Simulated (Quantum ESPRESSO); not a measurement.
**VPt: single point with PBE+U**

The system is VPt.

```
CELL_PARAMETERS angstrom
2.69408 0.00000 0.00000
0.00000 2.69408 0.00000
0.00000 0.00000 7.76000
ATOMIC_POSITIONS crystal
V 0.50055 0.49876 0.25052
V 0.49945 0.50124 0.74948
Pt 0.98981 0.98983 0.99560
Pt 0.01019 0.01017 0.50440
```

* Program: Quantum ESPRESSO 7.5
* Task: single point
* Functional: PBE
* Potentials or basis: GBRV 1.5 PBEsol
* Cutoff: 612 eV
* Density cutoff: 4898 eV
* k mesh: 6 × 6 × 2
* Occupations: gaussian, width 0.2 eV
* Spin: collinear spin, ferromagnetic start
* Starting moments: [2.0, 2.0, 0.0, 0.0] μB
* Hubbard terms: Pt d U = 8 eV, V d U = 3.5 eV

The pressure is 36.5 GPa. The largest force is 0.352 eV/Å and the band gap on the k mesh is none (metal or under the smearing width). The net moment is 6.09 μB per cell. The absolute moment is 6.20 μB per cell. The site moments are V +2.63, +2.50; Pt +0.04 μB and the valence electrons inside the program's atomic spheres are V 11.33, 11.35; Pt 14.05, 14.06.

Forces in eV/Å, atoms in the order of the input:
```
V   -0.006  0.021 -0.074
V    0.013 -0.022  0.077
Pt   0.179  0.182  0.236
Pt  -0.185 -0.181 -0.239
```

Stress tensor (GPa, compression positive):
```
42.24  0.06  0.17
 0.06 42.24  0.17
 0.17  0.17 25.05
```

Levels at points of the mesh, in eV from the Fermi level:
Spin up:
| k point | band 28 | band 29 | band 30 | band 31 | band 32 | band 33 | band 34 | band 35 | band 36 | band 37 |
| --- | --- | --- | --- | --- | --- | --- | --- | --- | --- | --- |
| (0.00, 0.00, 0.00) | -2.78 | -2.65 | -2.18 | -2.04 | -0.07 | 0.76 | 0.77 | 0.91 | 1.98 | 1.98 |
| (0.00, 0.00, -0.50) | -2.75 | -2.73 | -2.70 | -0.29 | -0.14 | -0.06 | 0.89 | 1.10 | 1.11 | 1.60 |
| (0.00, -0.50, 0.00) | -1.71 | -1.22 | -0.27 | 0.02 | 0.24 | 0.28 | 0.29 | 1.07 | 1.86 | 2.32 |
| (0.00, -0.50, -0.50) | -2.23 | -1.43 | -1.15 | -0.87 | 0.05 | 1.20 | 1.65 | 1.72 | 1.73 | 1.83 |
| (-0.50, -0.50, 0.00) | -0.41 | -0.37 | -0.37 | 0.47 | 1.16 | 1.67 | 1.68 | 2.57 | 2.58 | 8.68 |
| (-0.50, -0.50, -0.50) | -0.72 | -0.41 | -0.40 | -0.39 | -0.37 | 0.47 | 1.17 | 5.52 | 5.52 | 5.59 |
| (-0.50, 0.00, 0.00) | -1.71 | -1.22 | -0.27 | 0.02 | 0.24 | 0.28 | 0.29 | 1.07 | 1.86 | 2.32 |
| (-0.50, 0.00, 0.50) | -2.23 | -1.43 | -1.15 | -0.87 | 0.05 | 1.20 | 1.65 | 1.72 | 1.73 | 1.83 |
Spin down:
```tsv
k point	band 24	band 25	band 26	band 27	band 28	band 29
(0.00, 0.00, 0.00)	-4.01	-3.93	-2.70	-2.65	1.45	2.08
(0.00, 0.00, -0.50)	-4.10	-2.69	-2.66	-0.28	-0.05	1.57
(0.00, -0.50, 0.00)	-3.62	-1.72	0.71	0.76	0.82	1.73
(0.00, -0.50, -0.50)	-3.75	-0.69	-0.55	0.80	0.82	2.09
(-0.50, -0.50, 0.00)	-0.26	-0.23	0.71	0.71	2.34	3.50
(-0.50, -0.50, -0.50)	-0.23	0.93	1.38	1.48	1.49	1.58
(-0.50, 0.00, 0.00)	-3.62	-1.72	0.71	0.76	0.82	1.73
(-0.50, 0.00, 0.50)	-3.75	-0.69	-0.55	0.80	0.82	2.09
```

Eigenvalues of the final occupation matrices:
| site | spin | trace | eigenvalues |
| --- | --- | --- | --- |
| V 1 3d | 1 | 3.27 | 0.32 0.32 0.80 0.90 0.93 |
| V 1 3d | 2 | 0.30 | 0.03 0.04 0.07 0.07 0.08 |
| V 2 3d | 1 | 3.20 | 0.42 0.42 0.57 0.86 0.94 |
| V 2 3d | 2 | 0.37 | 0.04 0.05 0.08 0.08 0.11 |
| Pt 3 5d | 1 | 4.61 | 0.88 0.91 0.91 0.95 0.96 |
| Pt 3 5d | 2 | 4.61 | 0.87 0.90 0.94 0.94 0.96 |
| Pt 4 5d | 1 | 4.61 | 0.88 0.91 0.91 0.95 0.96 |
| Pt 4 5d | 2 | 4.61 | 0.87 0.90 0.94 0.94 0.96 |

Run time: 8.6 min on 1 thread of Intel(R) Xeon(R) Platinum 8488C (Sapphire Rapids), on a shared host, peak memory 0.37 GiB.

Caveat: the k mesh is coarse (spacing up to 0.40 Å⁻¹), so the values aren't converged; the potentials were made for another functional, which shifts forces and pressure; the pressure on the cell as given is tens of GPa; the U is typed as a test and isn't derived for this compound. The run has no spin-orbit coupling, so splittings on Pt are missing.
